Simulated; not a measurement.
# Ta: response to strain

Aim: deform Ta (zz strain of +1 %) and compute stress, forces and field gradients with LAPW, PAW and all-electron datasets made for the crystal.

Method: DFT PBEsol, scalar-relativistic.

**1. The starting structure**

Symmetry: Fm-3m, No. 225, cubic system. The conventional cell has a = 4.220 Å, b = 4.220 Å, c = 4.220 Å, α = 90.00°, β = 90.00°, γ = 90.00°. Ta (site symmetry m-3m) is surrounded by 12 Ta at 2.98 Å.

Structure file:

```cif
data_structure
_symmetry_space_group_name_H-M 'Fm-3m'
_symmetry_Int_Tables_number 225
_cell_length_a 4.2200
_cell_length_b 4.2200
_cell_length_c 4.2200
_cell_angle_alpha 90.000
_cell_angle_beta 90.000
_cell_angle_gamma 90.000
_cell_volume 75.15
loop_
_atom_site_label
_atom_site_type_symbol
_atom_site_symmetry_multiplicity
_atom_site_Wyckoff_symbol
_atom_site_fract_x
_atom_site_fract_y
_atom_site_fract_z
_atom_site_occupancy
Ta1 Ta 4 a 0.00000 0.00000 0.00000 1
```

The file gives the conventional cell by its symmetry; the runs use the cell typed in the input.

**2. After the deformation**

Space group Fm-3m before, I4/mmm after.

**3. LAPW, all electrons**

input.yaml reads:

```yaml
crystal:
  lattice:
    - [0.0, 2.11, 2.1311]
    - [2.11, 0.0, 2.1311]
    - [2.11, 2.11, 0.0]
  atoms:
    - { symbol: Ta, position: [0.0, 0.0, 0.0] }
kpoints:
  mp_grid: { grid: [15, 15, 15] }
  band_path:
    path:
      - [0.0, 0.0, 0.0]
      - [0.0, 0.5, 0.5]
      - [0.25, 0.75, 0.5]
      - [0.0, 0.5, 0.0]
      - [0.0, 0.0, 0.0]
      - [0.5, 0.5, 0.0]
      - [0.3725370062, 0.6274629938, 0.0]
      - [-0.3725370062, 0.3725370062, 0.0]
      - [0.0, 0.0, 0.0]
    npoints: 5
scf:
  occupations: { method: fermi_dirac, width: 0.08 }
hamiltonian:
  xc: pbesol
  pseudopotentials: { kind: all_electron, lapw: { basis_error: 0.0005 } }
output:
  forces: true
  stress: true
  eigenvalues: true
```

Command:

```console
$ dft run input.yaml --threads 1 --pin off --max-ram 3072MiB --backend cpu --events-out ev --progress --plain --runs-dir out
```

Log (excerpt; [...] marks lines left out):

```text
LAPW: plane waves up to 8.155 Å⁻¹, error target 5.0e-4 eV per atom; small_component_spin mean_spin; Ta in spheres of 1.492 Å, 37 of its electrons in bands, Dirac shells []
[...]
Pseudopotentials: kind: all_electron
Pseudopotential: Ta, LAPW, valence charge 37, Koelling and Harmon's equation, gaussian nucleus
Functional definition: PBEsol
[...]
Crystal: 1 atoms, lattice volume = 18.976 Å³
Basis set: ecut = 253.35723437309224 eV, 169 PW (Γ), exchange–correlation at level 2
Bands: 23, of which v1, the nominal top of the filled ones, is band 19 counted from 1 (18 counted from 0)
Symmetry: 16 space group operations
Space group: I4/mmm (ITA 139), of the structure as read, at distance tolerance 2.7e-5 Å
k-points: 288 of 3375
[...]
SCF iter   1: F=—  HF=-424443.287187 eV  |F-HF|=—  |Δ(HF+E_count)|=         —  Δρ=2.75e-2  dr2=8.66e-2  ethr=2.33e-4  ⟨swp⟩=3.0  Hψ=41887  notcnv=0
[...]
the basis was enlarged: its passes take 321.1 KiB over the memory plan, 1 of 1 planned eigensolver slots
[...]
SCF iter   8: F=-424443.103537 eV  HF=-424443.103537 eV  |F-HF|=3.25e-8  |Δ(HF+E_count)|=   3.81e-7  Δρ=2.05e-5  dr2=7.69e-8  ethr=4.68e-9  ⟨swp⟩=2.0  Hψ=19580  notcnv=0
[...]
NSCF: frozen V_eff on 41 k-points
SCF converged after 8 iterations
Free energy (F): -424443.103537 eV
[...]
E sigma→0 (E₀):  -424443.089223 eV
Entropy (-TS):   -0.028628 eV (-28.628 meV/atom)
Fermi energy:    23.607254 eV
[...]
--- Forces (eV/Å), atoms counted from 1 ---
  atom   1  Ta     0.00000000     0.00000000     0.00000000
[...]
--- Stress (GPa, compression-positive) ---
       -8.018025       0.000000      -0.000000
        0.000000      -8.018025      -0.000000
       -0.000000      -0.000000      -6.704757
  P = ⅓ Tr σ = -7.5803 GPa (-75.803 kbar)
--- Band table (eV; the first three rows and the last of 288) ---
  k-point 0: bands = ["-192.6804", "-192.6773", "-192.6584", "-192.6584", "-192.6584", "-43.9603", "-9.9720", "-9.9714", "-9.9714", "4.2434", "4.2434", "4.2444", "4.2480", "4.3026", "4.3051", "4.3051", "15.5322", "23.9628", "24.0909", "24.0909", "26.9027", "27.0837", "35.7455"]
[...]
```

It took 34 s on 1 thread of Arm Neoverse V1, shared host; peak memory 0.51 GiB.

Read from it: pressure -7.58 GPa; no gap.

**4. PAW on the default files**

input.yaml reads:

```yaml
crystal:
  lattice:
    - [0.0, 2.11, 2.1311]
    - [2.11, 0.0, 2.1311]
    - [2.11, 2.11, 0.0]
  atoms:
    - { symbol: Ta, position: [0.0, 0.0, 0.0] }
kpoints:
  mp_grid: { grid: [15, 15, 15] }
scf:
  occupations: { method: fermi_dirac, width: 0.08 }
hamiltonian:
  xc: pbesol
  pseudopotentials: { kind: paw }
output:
  forces: true
  stress: true
  eigenvalues: true
  efg: { contact_densities: true }
```

Command:

```console
$ dft run input.yaml --threads 1 --pin off --max-ram 3072MiB --backend cpu --events-out ev --progress --plain --runs-dir out
```

Log (excerpt; [...] marks lines left out):

```text
Ta: output.efg is read without spin–orbit coupling, which moves field gradients at and beside such atoms by some per cent and up to a factor of two; PAW files take it under magnetization.noncollinear and magnetization.spin_orbit
[...]
Pseudopotentials: kind: paw
Pseudopotential: Ta, paw, valence charge 13, recommended cutoff 420 eV (normal)
Functional definition: PBEsol
[...]
Crystal: 1 atoms, lattice volume = 18.976 Å³
Basis set: ecut = 420 eV, 339 PW (Γ), exchange–correlation on 48×48×40 points (8 copies of the dense FFT grid, shifted against one another)
Bands: 11, of which v1, the nominal top of the filled ones, is band 7 counted from 1 (6 counted from 0)
Symmetry: 16 space group operations
Space group: I4/mmm (ITA 139), of the structure as read, at distance tolerance 2.7e-5 Å
k-points: 288 of 3375
[...]
SCF converged after 6 iterations
Free energy (F): -9806.225710 eV
[...]
E sigma→0 (E₀):  -9806.211412 eV
Entropy (-TS):   -0.028596 eV (-28.596 meV/atom)
Fermi energy:    17.754162 eV
[...]
--- Forces (eV/Å), atoms counted from 1 ---
  atom   1  Ta    -0.00000000     0.00000000    -0.00000000
[...]
--- Stress (GPa, compression-positive) ---
       -8.034487      -0.000000      -0.000000
       -0.000000      -8.034487      -0.000000
       -0.000000      -0.000000      -6.732240
  P = ⅓ Tr σ = -7.6004 GPa (-76.004 kbar)
--- PAW observables at the nuclei: V_zz in 10²¹ V/m², potentials from the cell's mean, atoms counted from 1 ---
  atom   1  Ta V_zz =    -1.468542   η = 0.0000   by run symmetry: allowed
            electrostatic potential = -14500.018431 V   contact ρ = 8144260.231317 e/Å³
--- Band table (eV; the first three rows and the last of 288) ---
  k-point 0: bands = ["-49.8077", "-15.8172", "-15.8168", "-15.8168", "9.6815", "18.1130", "18.2411", "18.2411", "21.0535", "21.2343", "29.9185"]
[...]
```

It took 4.6 s on 1 thread of Arm Neoverse V1, shared host; peak memory 0.38 GiB.

Result: pressure -7.60 GPa; no gap; Vzz Ta -1.47 (η = 0.00) (10²¹ V/m²).

**5. Datasets made for this crystal**

input.yaml: that of step 4 with these lines changed.

```diff
@@ -13,3 +13,3 @@
   xc: pbesol
-  pseudopotentials: { kind: paw }
+  pseudopotentials: { kind: all_electron, datasets: crystal }
 output:
```

Command:

```console
$ dft run input.yaml --threads 1 --pin off --max-ram 3072MiB --backend cpu --events-out ev --progress --plain --runs-dir out
```

Log (excerpt; [...] marks lines left out):

```text
[...]
Ta: output.efg is read without spin–orbit coupling, which moves field gradients at and beside such atoms by some per cent and up to a factor of two; PAW files take it under magnetization.noncollinear and magnetization.spin_orbit
[...]
Pseudopotentials: kind: all_electron
Pseudopotential: Ta, paw, valence charge 27, recommended cutoff 240 eV (normal), Koelling and Harmon's equation, gaussian nucleus
Functional definition: PBEsol
[...]
Crystal: 1 atoms, lattice volume = 18.976 Å³
Basis set: ecut = 240 eV, 169 PW (Γ), exchange–correlation on 32×32×32 points (8 copies of the dense FFT grid, shifted against one another)
Bands: 11, of which v1, the nominal top of the filled ones, is band 7 counted from 1 (6 counted from 0)
Symmetry: 16 space group operations
Space group: I4/mmm (ITA 139), of the structure as read, at distance tolerance 2.7e-5 Å
k-points: 288 of 3375
[...]
Fermi energy:    23.607231 eV
[...]
  The terms above E_closure are by the made datasets' own strengths, without shells solved beside the bands.
--- Forces (eV/Å), atoms counted from 1 ---
  atom   1  Ta     0.00000000     0.00000000    -0.00000000
[...]
--- Stress (GPa, compression-positive) ---
       -8.018718      -0.000000      -0.000000
       -0.000000      -8.018718       0.000000
       -0.000000       0.000000      -6.705389
  P = ⅓ Tr σ = -7.5809 GPa (-75.809 kbar)
  It holds what live shells' own plane waves past their cutoff add
--- PAW observables at the nuclei: V_zz in 10²¹ V/m², potentials from the cell's mean, atoms counted from 1 ---
  atom   1  Ta V_zz =    -1.409850   η = 0.0000   by run symmetry: allowed
            electrostatic potential = -14497.245016 V   contact ρ = 8140281.516260 e/Å³
--- Band table (eV; the first three rows and the last of 288) ---
  k-point 0: bands = ["-43.9602", "-9.9720", "-9.9714", "-9.9714", "15.5322", "23.9628", "24.0908", "24.0908", "26.9027"]
[...]
```

Run time: 24 s. Hardware: 1 thread of Arm Neoverse V1, shared host; peak memory 0.68 GiB.

This run gives: pressure -7.58 GPa; no gap; Vzz Ta -1.41 (η = 0.00) (10²¹ V/m²).

**6. Stress and forces compared**

Stress (GPa, compression positive):

```csv
method,xx,yy,zz,yz,xz,xy
LAPW,-8.02,-8.02,-6.70,0.00,0.00,0.00
PAW,-8.03,-8.03,-6.73,0.00,0.00,0.00
crystal datasets,-8.02,-8.02,-6.71,0.00,0.00,0.00
```

| method | pressure (GPa) | Vzz Ta (10²¹ V/m²) | SCF cycles, all passes |
| --- | --- | --- | --- |
| LAPW | -7.58 | – | 8 |
| PAW | -7.60 | -1.47 | 6 |
| crystal datasets | -7.58 | -1.41 | 7 |

**7. Outcome**

| quantity | value |
| --- | --- |
| pressure | LAPW -7.58, PAW -7.60, crystal datasets -7.58 GPa |
| largest shear or deviatoric stress (LAPW) | 0.88 GPa |

In words: The largest part of the stress beyond the pressure is 0.88 GPa in size, in the zz component. No run of the undeformed cell stands beside it, so the pressure holds what the given cell had before the change. PAW: stress within 0.03 GPa of LAPW. Crystal datasets: stress within 0.01 GPa of LAPW. Spin-orbit coupling is left out, though the cell holds Ta; in elements this heavy it can shift bands and gaps by tenths of an eV.
